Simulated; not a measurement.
# TlNiF3: symmetry broken, then relaxed, part 2 of 3

This session takes TlNiF3 and sets out to relax the cell, break the symmetry and see whether a relaxation comes back and disturb the structure and relax it again.

DFT PBE, scalar-relativistic, plane waves, PAW. The steps go on from the part before.

## Step 4: The reference: the undisturbed cell on the scan's mesh

input.yaml

```yaml
crystal:
  lattice:
    - [4.1596142703, 0.0, 0.0]
    - [0.0, 4.1596142703, 0.0]
    - [0.0, 0.0, 4.1596142703]
  atoms:
    - { symbol: Tl, position: [0.5, 0.5, 0.5] }
    - { symbol: Ni, position: [0.0, 0.0, 0.0], spin: -1.87 }
    - { symbol: F, position: [0.5, 0.0, 0.0] }
    - { symbol: F, position: [0.0, 0.5, 0.0] }
    - { symbol: F, position: [0.0, 0.0, 0.5] }
basis:
  ecutwfc: 420
kpoints:
  mp_grid: { grid: [6, 6, 6] }
hamiltonian:
  xc: pbe
scf:
  occupations: { method: gaussian, width: 0.05 }
output:
  forces: true
  stress: true
  eigenvalues: true
  populations: true
magnetization:
  spin_polarized: true
```

Launch:

```bash
$ dft run input.yaml --threads 1 --pin off --max-ram 2560MiB --backend cpu --events-out ev --progress --plain --runs-dir out
```

Log:

```text
Warning: RAYON_NUM_THREADS=1 ignored (pool sized by the plan → 1); use --threads N
[... 10 set-up lines as earlier in the session ...]
Crystal: 5 atoms, lattice volume = 71.971 Å³
Basis set: ecut = 420 eV, 1365 PW (Γ), exchange–correlation on 60×60×60 points (8 copies of the dense FFT grid, shifted against one another)
Bands: 33, of which v1, the nominal top of the filled ones, is band 26 counted from 1 (25 counted from 0)
[... 1 set-up line as earlier in the session ...]
Space group: Pm-3m (ITA 221), of the structure as read, at distance tolerance 4.2e-5 Å
Magnetic group: BNS 221.92 (UNI 1594), of the structure as read, at distance tolerance 4.2e-5 Å
k-points: 20 of 216
[... 7 set-up lines as earlier in the session ...]
Initial density: superposition of atomic densities (chi_scale 0.1, normalization cell, long waves kept (reshape's long-wave potential 0.06 eV rms))
Starting moments: Σ|m| = 1.87 μB on 1 of 5 sites
[... 2 set-up lines as earlier in the session ...]
SCF iter   1: F=—  HF=-19717.408489 eV  |F-HF|=—  |Δ(HF+E_count)|=         —  Δρ=2.56e-1 (↑2.56e-1 ↓1.23e-1)  dr2=7.14e1  dr2_m=6.05e0  M=-0.208 μB ∫|m|=0.211 μB  β_m=0.30  ethr=3.10e-3  ⟨swp⟩=6.6  Hψ=5374  notcnv=0
Mixer restart at iter 1: flushing history
preconditioner: auto → Kerker (q_TF=auto, 2.584 Å⁻¹)  [metal: Δε(μ)=0.008 eV  Ē_g=13.835 eV  σ=0.050 eV  W_gap=0.09  n_scr=18 (ndim 8)  ℏωp=29.0 eV  f_vac=0.000  D(μ)=6.00/eV (n_scr^D=80)]
spin=Collinear: Kerker preconditioning applied to the charge; magnetization (m = ρ↑ − ρ↓) channel mixes plain (no charge-response kernel on spin).
SCF iter   2: F=—  HF=-19710.337340 eV  |F-HF|=—  |Δ(HF+E_count)|=    7.07e0  Δρ=5.20e-2 (↑5.20e-2 ↓3.22e-2)  dr2=4.02e0  dr2_m=3.22e-1  M=-1.088 μB ∫|m|=1.093 μB  β_m=0.32  ethr=3.10e-3  ⟨swp⟩=3.8  Hψ=3446  notcnv=0  defer=88
SCF iter   3: F=—  HF=-19709.618851 eV  |F-HF|=—  |Δ(HF+E_count)|=   7.18e-1  Δρ=4.50e-2 (↑4.50e-2 ↓3.49e-2)  dr2=1.63e0  dr2_m=6.87e-1  M=-1.838 μB ∫|m|=1.846 μB  β_m=0.49  ethr=3.10e-3  ⟨swp⟩=2.2  Hψ=2152  notcnv=0  defer=87
SCF iter   4: F=—  HF=-19709.321451 eV  |F-HF|=—  |Δ(HF+E_count)|=   2.97e-1  Δρ=3.40e-2 (↑3.40e-2 ↓2.75e-2)  dr2=6.89e-1  dr2_m=4.76e-1  M=-2.000 μB ∫|m|=2.015 μB  β_m=0.75  ethr=3.10e-3  ⟨swp⟩=2.1  Hψ=1866  notcnv=0  defer=85
SCF iter   5: F=—  HF=-19709.205393 eV  |F-HF|=—  |Δ(HF+E_count)|=   1.16e-1  Δρ=1.20e-2 (↑1.20e-2 ↓4.10e-3)  dr2=1.42e-1  dr2_m=2.59e-2  M=-2.000 μB ∫|m|=2.031 μB  β_m=0.87  ethr=1.33e-3  ⟨swp⟩=2.5  Hψ=2346  notcnv=0  defer=83
SCF iter   6: F=—  HF=-19709.170386 eV  |F-HF|=—  |Δ(HF+E_count)|=   3.50e-2  Δρ=3.77e-3 (↑3.52e-3 ↓3.77e-3)  dr2=2.80e-2  dr2_m=3.50e-4  M=-2.000 μB ∫|m|=2.029 μB  β_m=0.81  ethr=2.73e-4  ⟨swp⟩=2.4  Hψ=2117  notcnv=0  defer=83
SCF iter   7: F=—  HF=-19709.162611 eV  |F-HF|=—  |Δ(HF+E_count)|=   7.78e-3  Δρ=1.32e-3 (↑1.32e-3 ↓1.05e-3)  dr2=7.72e-3  dr2_m=2.07e-4  M=-2.000 μB ∫|m|=2.029 μB  β_m=0.90  ethr=5.39e-5  ⟨swp⟩=2.0  Hψ=2278  notcnv=0  defer=83
SCF iter   8: F=—  HF=-19709.160177 eV  |F-HF|=—  |Δ(HF+E_count)|=   2.43e-3  Δρ=1.69e-3 (↑1.69e-3 ↓8.90e-4)  dr2=1.22e-3  dr2_m=8.98e-4  M=-2.000 μB ∫|m|=2.030 μB  β_m=0.94  ethr=1.48e-5  ⟨swp⟩=2.3  Hψ=2096  notcnv=0  defer=83
SCF iter   9: F=—  HF=-19709.160214 eV  |F-HF|=—  |Δ(HF+E_count)|=   3.74e-5  Δρ=1.07e-3 (↑1.07e-3 ↓7.24e-4)  dr2=2.68e-4  dr2_m=4.81e-4  M=-2.000 μB ∫|m|=2.031 μB  β_m=0.97  ethr=2.35e-6  ⟨swp⟩=2.8  Hψ=2164  notcnv=0  defer=83
SCF iter  10: F=—  HF=-19709.160244 eV  |F-HF|=—  |Δ(HF+E_count)|=   3.01e-5  Δρ=3.85e-4 (↑3.85e-4 ↓3.10e-4)  dr2=1.73e-5  dr2_m=7.66e-5  M=-2.000 μB ∫|m|=2.030 μB  β_m=0.98  ethr=5.16e-7  ⟨swp⟩=2.2  Hψ=1915  notcnv=0  defer=83
SCF iter  11: F=—  HF=-19709.159268 eV  |F-HF|=—  |Δ(HF+E_count)|=   9.76e-4  Δρ=1.08e-4 (↑6.52e-5 ↓1.08e-4)  dr2=1.50e-6  dr2_m=4.46e-6  M=-2.000 μB ∫|m|=2.030 μB  β_m=0.99  ethr=3.32e-8  ⟨swp⟩=2.0  Hψ=2389  notcnv=0  defer=83
SCF iter  12: F=—  HF=-19709.159269 eV  |F-HF|=—  |Δ(HF+E_count)|=   1.05e-6  Δρ=5.25e-5 (↑5.25e-5 ↓3.32e-5)  dr2=2.93e-6  dr2_m=8.33e-8  M=-2.000 μB ∫|m|=2.030 μB  β_m=0.76  ethr=2.88e-9  ⟨swp⟩=2.0  Hψ=2368  notcnv=0  defer=83
SCF iter  13: F=—  HF=-19709.159268 eV  |F-HF|=—  |Δ(HF+E_count)|=   1.21e-6  Δρ=4.64e-6 (↑4.64e-6 ↓3.72e-6)  dr2=3.03e-8  dr2_m=1.37e-9  M=-2.000 μB ∫|m|=2.030 μB  β_m=0.88  ethr=2.88e-9  ⟨swp⟩=2.0  Hψ=2375  notcnv=0  defer=83
SCF iter  14: F=-19709.159268 eV  HF=-19709.159268 eV  |F-HF|=1.30e-9  |Δ(HF+E_count)|=   3.88e-8  Δρ=2.34e-6 (↑2.34e-6 ↓1.22e-6)  dr2=8.49e-9  dr2_m=4.58e-10  M=-2.000 μB ∫|m|=2.030 μB  ethr=5.83e-11  ⟨swp⟩=8.1  Hψ=5293  notcnv=0
SCF 1 converged in 14 iterations: F = -19709.159268 eV  dr2 = 8.49e-9
SCF converged after 14 iterations
Magnetization: -2.0000 μB (25.0000 up, 27.0000 down)
Absolute magnetization: 2.0289 μB (∫|ρ↑−ρ↓|, with the PAW one-centre terms)
Spin contamination: 0.0016 ħ² per cell (⟨S²⟩ above its minimum at these occupations)
Per-site moments (μB) at R_I (Å): [(0.0007428838698882185, 1.2132827262804033), (-1.6990913753736605, 0.857920443249375), (-0.07876629405682023, 0.857920443249375), (-0.07876629405682026, 0.857920443249375), (-0.07876629405681992, 0.857920443249375)]
Free energy (F): -19709.159268 eV
Harris-Foulkes:  -19709.159268 eV  (|F-HF|=1.30e-9)
Internal energy: -19709.159268 eV  (E = F + TS)
E sigma→0 (E₀):  -19709.159268 eV
Fermi energy:    6.969501 eV
--- Per-component energies (eV) ---
  E_band       = -546.622173
  E_kinetic    = 1222.046668
  E_local      = -7400.944125  (includes V_loc(G=0)·N_el)
  E_nonlocal   = 1183.141311
  E_hartree    = 2999.511989
  E_xc         = -551.512019
  E_vxc        = -553.086468  (∫ρ·V_xc dr)
  E_paw        = -12396.244496  (= ΣΔE_a)
  E_vpaw       = -996.803203  (= ΣTr[D̂ρ^β])
  E_aug_tail   = 0.007087  (compensation charges beyond the density's cutoff)
  E_ewald      = -4765.165682
  E_smearing   = -0.000000  (= −TS)
  E_closure    = 0.000000  (closes the sum)
  Σ components = -19709.159268   (vs F -19709.159268, Δ=0.00e0)
--- Forces (eV/Å), atoms counted from 1 ---
  atom   1  Tl    -0.00000000    -0.00000000    -0.00000000
  atom   2  Ni    -0.00000000    -0.00000000    -0.00000000
  atom   3  F      0.00000000    -0.00000000    -0.00000000
  atom   4  F      0.00000000     0.00000000     0.00000000
  atom   5  F      0.00000000    -0.00000000     0.00000000
  max |Σ_I F_I| component: 2.75e-29 eV/Å
--- Stress (GPa, compression-positive) ---
        0.005480       0.000000       0.000000
       -0.000000       0.005480       0.000000
        0.000000       0.000000       0.005480
  P = ⅓ Tr σ = 0.0055 GPa (0.055 kbar)
--- Band table (eV; the first three rows and the last of 40) ---
  k-point 0 ↑: bands = ["-95.4083", "-55.8321", "-55.8321", "-55.8321", "-15.5972", "-15.0555", "-15.0555", "-2.3910", "-2.3910", "-2.3114", "-2.3114", "-2.3114", "1.8872", "1.8872", "1.8872", "3.1937", "3.7650", "3.7650", "3.7650", "3.8189", "3.8189", "3.8189", "5.7742", "5.7742", "5.7742", "7.3228", "7.3228", "12.3345", "14.6116", "14.6116", "14.6116", "17.7746", "17.7746"]
  k-point 1 ↑: bands = ["-95.4083", "-55.8322", "-55.8321", "-55.8321", "-15.5603", "-15.0776", "-15.0536", "-2.4066", "-2.3681", "-2.3352", "-2.3352", "-2.3101", "1.7013", "1.9694", "1.9694", "2.6797", "3.6223", "3.6223", "3.7642", "3.8284", "3.8284", "4.4377", "5.7735", "5.9097", "5.9097", "7.3236", "7.5653", "12.1376", "14.0370", "14.5343", "14.5343", "18.0223", "18.9728"]
  k-point 2 ↑: bands = ["-95.4083", "-55.8323", "-55.8321", "-55.8321", "-15.4708", "-15.1374", "-15.0499", "-2.4376", "-2.3816", "-2.3816", "-2.3223", "-2.3077", "1.4802", "1.9950", "2.1693", "2.1693", "3.2913", "3.2913", "3.7636", "3.8941", "3.8941", "5.3992", "5.7721", "6.1438", "6.1438", "7.3253", "7.8772", "11.0391", "14.3744", "14.3744", "14.4860", "18.6086", "19.3539"]
  k-point 19 ↓: bands = ["-97.6238", "-57.9957", "-57.9957", "-57.9957", "-15.3152", "-15.3152", "-15.3152", "-2.3253", "-2.3253", "-2.3253", "-2.2574", "-2.2574", "0.1229", "1.1254", "1.1254", "1.7943", "1.7943", "1.7943", "4.2065", "4.2065", "4.2065", "4.4346", "5.4880", "5.4880", "5.4880", "6.3987", "6.3987", "13.0804", "13.0804", "13.0804", "15.8521", "15.8521", "15.8521"]
--- Löwdin populations: 5 sites ---
  site symbol       q [e]    m [muB]
     0     Tl     12.5489     0.0025
     1     Ni     16.6487    -1.7162
     2      F      7.5594    -0.0943
     3      F      7.5594    -0.0943
     4      F      7.5594    -0.0943
  spilling = 0.002388 (of n_electrons = 52.000000)
```

It took 16 s on 1 thread of Intel Xeon at 2.50GHz (Skylake/Cascade Lake), shared host; peak memory 0.43 GiB.

Site by site:

| atom | moment in the atom's sphere (μB) | Löwdin electrons |
| --- | --- | --- |
| Tl1 | 0.00 | 12.55 |
| Ni2 | -1.70 | 16.65 |
| F3 | -0.08 | 7.56 |
| F4 | -0.08 | 7.56 |
| F5 | -0.08 | 7.56 |

The reference gives a free energy of -19709.1593 eV, pressure 0.01 GPa, largest force 0.000 eV/Å and gap on the mesh 0.70 eV.

## Step 5: Changing settings: ecutwfc 700 eV, accuracy high

input.yaml: that of step 4 with these lines changed.

```diff
@@ -12,3 +12,3 @@
 basis:
-  ecutwfc: 420
+  ecutwfc: "700 eV"
 kpoints:
@@ -21,6 +21,6 @@
   forces: true
+  eigenvalues: true
   stress: true
-  eigenvalues: true
-  populations: true
 magnetization:
   spin_polarized: true
+accuracy: high
```

Launch:

```bash
$ dft run input.yaml --threads 1 --pin off --max-ram 2560MiB --backend cpu --events-out ev --progress --plain --runs-dir out
```

Log:

```text
Warning: RAYON_NUM_THREADS=1 ignored (pool sized by the plan → 1); use --threads N
[... 10 set-up lines as earlier in the session ...]
Crystal: 5 atoms, lattice volume = 71.971 Å³
Basis set: ecut = 700 eV, 2969 PW (Γ), exchange–correlation on 90×90×90 points (8 copies of the dense FFT grid, shifted against one another)
Bands: 33, of which v1, the nominal top of the filled ones, is band 26 counted from 1 (25 counted from 0)
[... 2 set-up lines as earlier in the session ...]
Magnetic group: BNS 221.92 (UNI 1594), of the structure as read, at distance tolerance 4.2e-5 Å
k-points: 20 of 216
[... 8 set-up lines as earlier in the session ...]
Starting moments: Σ|m| = 1.87 μB on 1 of 5 sites
[... 2 set-up lines as earlier in the session ...]
SCF iter   1: F=—  HF=-19717.740558 eV  |F-HF|=—  |Δ(HF+E_count)|=         —  Δρ=2.58e-1 (↑2.58e-1 ↓1.23e-1)  dr2=7.25e1  dr2_m=6.04e0  M=-0.219 μB ∫|m|=0.221 μB  β_m=0.30  ethr=3.10e-3  ⟨swp⟩=6.5  Hψ=5703  notcnv=0
Mixer restart at iter 1: flushing history
preconditioner: auto → Kerker (q_TF=auto, 2.584 Å⁻¹)  [metal: Δε(μ)=0.007 eV  Ē_g=13.848 eV  σ=0.050 eV  W_gap=0.08  n_scr=18 (ndim 8)  ℏωp=29.0 eV  f_vac=0.000  D(μ)=6.04/eV (n_scr^D=80)]
spin=Collinear: Kerker preconditioning applied to the charge; magnetization (m = ρ↑ − ρ↓) channel mixes plain (no charge-response kernel on spin).
SCF iter   2: F=—  HF=-19710.514665 eV  |F-HF|=—  |Δ(HF+E_count)|=    7.23e0  Δρ=6.18e-2 (↑6.18e-2 ↓4.11e-2)  dr2=4.46e0  dr2_m=8.37e-1  M=-0.748 μB ∫|m|=0.749 μB  β_m=0.33  ethr=3.10e-3  ⟨swp⟩=4.5  Hψ=3705  notcnv=0  defer=88
SCF iter   3: F=—  HF=-19709.433344 eV  |F-HF|=—  |Δ(HF+E_count)|=    1.08e0  Δρ=3.47e-2 (↑3.47e-2 ↓2.62e-2)  dr2=1.72e0  dr2_m=2.47e-1  M=-1.415 μB ∫|m|=1.417 μB  β_m=0.42  ethr=3.10e-3  ⟨swp⟩=3.5  Hψ=2710  notcnv=0  defer=87
SCF iter   4: F=—  HF=-19709.307550 eV  |F-HF|=—  |Δ(HF+E_count)|=   1.26e-1  Δρ=4.79e-2 (↑4.79e-2 ↓3.72e-2)  dr2=6.65e-1  dr2_m=1.03e0  M=-2.000 μB ∫|m|=2.004 μB  β_m=0.37  ethr=3.10e-3  ⟨swp⟩=2.7  Hψ=2059  notcnv=0  defer=86
SCF iter   5: F=—  HF=-19709.308564 eV  |F-HF|=—  |Δ(HF+E_count)|=   1.01e-3  Δρ=1.34e-2 (↑1.34e-2 ↓1.14e-2)  dr2=3.79e-1  dr2_m=1.49e-2  M=-2.000 μB ∫|m|=2.019 μB  β_m=0.52  ethr=1.28e-3  ⟨swp⟩=3.0  Hψ=2044  notcnv=0  defer=85
SCF iter   6: F=—  HF=-19709.203549 eV  |F-HF|=—  |Δ(HF+E_count)|=   1.05e-1  Δρ=2.19e-2 (↑2.19e-2 ↓1.97e-2)  dr2=7.43e-2  dr2_m=2.72e-1  M=-2.000 μB ∫|m|=2.040 μB  β_m=0.76  ethr=7.29e-4  ⟨swp⟩=3.0  Hψ=2649  notcnv=0  defer=84
SCF iter   7: F=—  HF=-19709.195980 eV  |F-HF|=—  |Δ(HF+E_count)|=   7.57e-3  Δρ=6.24e-3 (↑6.24e-3 ↓2.85e-3)  dr2=3.93e-2  dr2_m=8.51e-3  M=-2.000 μB ∫|m|=2.023 μB  β_m=0.88  ethr=1.43e-4  ⟨swp⟩=2.9  Hψ=2232  notcnv=0  defer=84
SCF iter   8: F=—  HF=-19709.186686 eV  |F-HF|=—  |Δ(HF+E_count)|=   9.29e-3  Δρ=9.47e-3 (↑9.47e-3 ↓6.55e-3)  dr2=1.48e-2  dr2_m=4.02e-2  M=-2.000 μB ∫|m|=2.019 μB  β_m=0.94  ethr=7.56e-5  ⟨swp⟩=2.0  Hψ=1885  notcnv=0  defer=84
SCF iter   9: F=—  HF=-19709.184053 eV  |F-HF|=—  |Δ(HF+E_count)|=   2.63e-3  Δρ=3.66e-3 (↑3.66e-3 ↓3.13e-3)  dr2=2.18e-3  dr2_m=7.26e-3  M=-2.000 μB ∫|m|=2.021 μB  β_m=0.97  ethr=2.85e-5  ⟨swp⟩=2.0  Hψ=1895  notcnv=0  defer=84
SCF iter  10: F=—  HF=-19709.183598 eV  |F-HF|=—  |Δ(HF+E_count)|=   4.55e-4  Δρ=4.91e-4 (↑3.33e-4 ↓4.91e-4)  dr2=3.23e-4  dr2_m=9.74e-6  M=-2.000 μB ∫|m|=2.024 μB  β_m=0.80  ethr=4.19e-6  ⟨swp⟩=2.0  Hψ=2267  notcnv=0  defer=84
SCF iter  11: F=—  HF=-19709.183448 eV  |F-HF|=—  |Δ(HF+E_count)|=   1.50e-4  Δρ=7.08e-4 (↑7.08e-4 ↓5.04e-4)  dr2=6.97e-5  dr2_m=2.27e-4  M=-2.000 μB ∫|m|=2.025 μB  β_m=0.90  ethr=6.21e-7  ⟨swp⟩=2.0  Hψ=2419  notcnv=0  defer=84
SCF iter  12: F=—  HF=-19709.183454 eV  |F-HF|=—  |Δ(HF+E_count)|=   6.64e-6  Δρ=9.56e-5 (↑4.90e-5 ↓9.56e-5)  dr2=5.26e-6  dr2_m=2.64e-6  M=-2.000 μB ∫|m|=2.024 μB  β_m=0.95  ethr=1.34e-7  ⟨swp⟩=2.2  Hψ=2257  notcnv=0  defer=84
SCF iter  13: F=—  HF=-19709.183401 eV  |F-HF|=—  |Δ(HF+E_count)|=   5.30e-5  Δρ=1.35e-5 (↑1.35e-5 ↓1.19e-5)  dr2=3.49e-7  dr2_m=4.16e-9  M=-2.000 μB ∫|m|=2.024 μB  β_m=0.94  ethr=1.01e-8  ⟨swp⟩=2.0  Hψ=2073  notcnv=0  defer=84
iter 14 met the thresholds in force, and the SCF goes on for the forces or the stress (scf.convergence.dr2_threshold)
SCF iter  14: F=-19709.183402 eV  HF=-19709.183402 eV  |F-HF|=2.45e-9  |Δ(HF+E_count)|=   3.83e-7  Δρ=6.18e-6 (↑5.27e-6 ↓6.18e-6)  dr2=5.72e-8  dr2_m=1.17e-9  M=-2.000 μB ∫|m|=2.024 μB  β_m=0.88  ethr=1.92e-10  ⟨swp⟩=9.8  Hψ=7618  notcnv=0
SCF iter  15: F=—  HF=-19709.183402 eV  |F-HF|=—  |Δ(HF+E_count)|=   3.14e-8  Δρ=2.54e-6 (↑2.54e-6 ↓2.38e-6)  dr2=9.79e-9  dr2_m=2.83e-10  M=-2.000 μB ∫|m|=2.024 μB  β_m=0.94  ethr=1.10e-10  ⟨swp⟩=2.0  Hψ=2322  notcnv=0
SCF iter  16: F=—  HF=-19709.183402 eV  |F-HF|=—  |Δ(HF+E_count)|=   1.45e-8  Δρ=7.53e-7 (↑6.13e-7 ↓7.53e-7)  dr2=1.00e-9  dr2_m=3.29e-11  M=-2.000 μB ∫|m|=2.024 μB  β_m=0.97  ethr=1.88e-11  ⟨swp⟩=2.0  Hψ=1985  notcnv=0
SCF iter  17: F=—  HF=-19709.183402 eV  |F-HF|=—  |Δ(HF+E_count)|=   1.98e-9  Δρ=3.03e-7 (↑3.03e-7 ↓2.18e-7)  dr2=1.56e-10  dr2_m=3.02e-12  M=-2.000 μB ∫|m|=2.024 μB  β_m=0.99  ethr=1.93e-12  ⟨swp⟩=2.0  Hψ=2049  notcnv=0
SCF iter  18: F=-19709.183402 eV  HF=-19709.183402 eV  |F-HF|=7.28e-12  |Δ(HF+E_count)|=  8.73e-11  Δρ=6.52e-8 (↑6.52e-8 ↓2.31e-8)  dr2=2.68e-12  dr2_m=6.46e-13  M=-2.000 μB ∫|m|=2.024 μB  ethr=1.00e-12  ⟨swp⟩=3.6  Hψ=5677  notcnv=0
SCF 1 converged in 18 iterations: F = -19709.183402 eV  dr2 = 2.68e-12
SCF converged after 18 iterations
Magnetization: -2.0000 μB (25.0000 up, 27.0000 down)
Absolute magnetization: 2.0231 μB (∫|ρ↑−ρ↓|, with the PAW one-centre terms)
Spin contamination: 0.0016 ħ² per cell (⟨S²⟩ above its minimum at these occupations)
Per-site moments (μB) at R_I (Å): [(0.0007514111088532794, 1.2132827262804033), (-1.6992465844913645, 0.857920443249375), (-0.07880093194969393, 0.857920443249375), (-0.07880093194969454, 0.857920443249375), (-0.07880093194969429, 0.857920443249375)]
Free energy (F): -19709.183402 eV
Harris-Foulkes:  -19709.183402 eV  (|F-HF|=7.28e-12)
Internal energy: -19709.183402 eV  (E = F + TS)
E sigma→0 (E₀):  -19709.183402 eV
Fermi energy:    6.968809 eV
--- Per-component energies (eV) ---
  E_band       = -546.690337
  E_kinetic    = 1221.698367
  E_local      = -7401.640120  (includes V_loc(G=0)·N_el)
  E_nonlocal   = 1184.183912
  E_hartree    = 3000.089350
  E_xc         = -551.420054
  E_vxc        = -552.968190  (∫ρ·V_xc dr)
  E_paw        = -12396.929793  (= ΣΔE_a)
  E_vpaw       = -998.143499  (= ΣTr[D̂ρ^β])
  E_aug_tail   = 0.000619  (compensation charges beyond the density's cutoff)
  E_ewald      = -4765.165682
  E_smearing   = -0.000000  (= −TS)
  E_closure    = 0.000000  (closes the sum)
  Σ components = -19709.183402   (vs F -19709.183402, Δ=0.00e0)
--- Forces (eV/Å), atoms counted from 1 ---
  atom   1  Tl     0.00000000    -0.00000000     0.00000000
  atom   2  Ni    -0.00000000     0.00000000    -0.00000000
  atom   3  F      0.00000000    -0.00000000     0.00000000
  atom   4  F      0.00000000    -0.00000000     0.00000000
  atom   5  F      0.00000000     0.00000000     0.00000000
  max |Σ_I F_I| component: 9.39e-29 eV/Å
--- Stress (GPa, compression-positive) ---
       -0.010325      -0.000000       0.000000
       -0.000000      -0.010325       0.000000
        0.000000       0.000000      -0.010325
  P = ⅓ Tr σ = -0.0103 GPa (-0.103 kbar)
--- Band table (eV; the first three rows and the last of 40) ---
  k-point 0 ↑: bands = ["-95.4138", "-55.8352", "-55.8352", "-55.8352", "-15.5964", "-15.0545", "-15.0545", "-2.3933", "-2.3933", "-2.3137", "-2.3137", "-2.3137", "1.8873", "1.8873", "1.8873", "3.1928", "3.7641", "3.7641", "3.7641", "3.8192", "3.8192", "3.8192", "5.7726", "5.7726", "5.7726", "7.3231", "7.3231", "12.3350", "14.6102", "14.6102", "14.6102", "17.7712", "17.7712"]
  k-point 1 ↑: bands = ["-95.4138", "-55.8352", "-55.8352", "-55.8352", "-15.5595", "-15.0767", "-15.0527", "-2.4089", "-2.3705", "-2.3375", "-2.3375", "-2.3125", "1.7014", "1.9696", "1.9696", "2.6795", "3.6218", "3.6218", "3.7638", "3.8283", "3.8283", "4.4373", "5.7719", "5.9081", "5.9081", "7.3239", "7.5657", "12.1374", "14.0361", "14.5329", "14.5329", "18.0190", "18.9698"]
  k-point 2 ↑: bands = ["-95.4138", "-55.8353", "-55.8352", "-55.8352", "-15.4699", "-15.1365", "-15.0490", "-2.4399", "-2.3838", "-2.3838", "-2.3247", "-2.3100", "1.4799", "1.9953", "2.1699", "2.1699", "3.2911", "3.2911", "3.7633", "3.8942", "3.8942", "5.3988", "5.7705", "6.1423", "6.1423", "7.3255", "7.8775", "11.0379", "14.3730", "14.3730", "14.4863", "18.6054", "19.3496"]
  k-point 19 ↓: bands = ["-97.6298", "-57.9998", "-57.9998", "-57.9998", "-15.3142", "-15.3142", "-15.3142", "-2.3277", "-2.3277", "-2.3277", "-2.2597", "-2.2597", "0.1233", "1.1252", "1.1252", "1.7933", "1.7933", "1.7933", "4.2058", "4.2058", "4.2058", "4.4339", "5.4858", "5.4858", "5.4858", "6.3971", "6.3971", "13.0790", "13.0790", "13.0790", "15.8471", "15.8471", "15.8471"]
```

It took 44 s on 1 thread of Intel Xeon at 2.50GHz (Skylake/Cascade Lake), shared host; peak memory 0.57 GiB.

| run | ending | energy change | pressure (GPa) | gap (eV) | abs. moment (μB) | force (eV/Å) | cycles | time |
| --- | --- | --- | --- | --- | --- | --- | --- | --- |
| step 4 | converged | 0 | 0.0 | 0.70 | 2.03 | 0.00 | 14 | 16 s |
| variant | converged | -4.8 meV/atom | 0.0 | 0.70 | 2.02 | 0.00 | 18 | 44 s |

Changing the cutoff and accuracy level moves the energy by -4.8 meV/atom. Cost: 18 SCF cycles against 14, 44 s against 16 s.

## Step 6: The disturbance

All atoms moved at random, sigma 0.02 Å a component. Displacements in the unstrained cell, with the mean shift removed:

| atom | ux (Å) | uy (Å) | uz (Å) |
| --- | --- | --- | --- |
| Tl1 | 0.013 | 0.003 | -0.007 |
| Ni2 | -0.024 | -0.002 | 0.012 |
| F3 | -0.010 | 0.011 | 0.005 |
| F4 | -0.014 | -0.010 | -0.011 |
| F5 | 0.034 | -0.001 | 0.002 |

[end of part 2 of 3]
